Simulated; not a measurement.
Runs of the program on NbAu2. It takes space group P6/mmm (No. 191, hexagonal). Conventional cell: a = 4.610 Å, b = 4.610 Å, c = 2.720 Å, α = 90.00°, β = 90.00°, γ = 120.00°. Au (site symmetry -6m2) has 5 Au at 2.66 to 2.72 Å and 6 Nb at 2.99 Å as nearest neighbours. Nb (site symmetry 6/mmm) is surrounded by 2 Nb at 2.72 Å and 12 Au at 2.99 Å.

| potentials or basis | cutoff (eV) | basis error allowed | pressure (GPa) |
| --- | --- | --- | --- |
| all-electron LAPW, scalar-relativistic | 278 | 0.002 eV/atom | 1.7 |
| all-electron LAPW, non-relativistic | 278 | 0.002 eV/atom | (a) |
| all-electron PAW datasets made for the crystal | 280 | - | 1.7 |
| all-electron LAPW, inner shells corrected to Dirac's equation | 278 | 0.002 eV/atom | 1.9 |

Alike in all rows: task band structure; level PBEsol; no spin polarisation; cell as given; k mesh 7 × 7 × 10; smearing fermi-dirac 0.05 eV.

Fill in the values left out.

(a) 26.0.

Caveats: relativity is left out, which matters for the heavier elements (some runs).

The runs don't all hold the same shells in valence.

Run times: 4 timed runs behind this (PBEsol band structure; inputs of 3 atoms) took 20 to 43 s of wall time each, on 2 threads of AMD EPYC 7R43 (Zen 3). The hosts were shared, so the times are rough. The program was a development build.
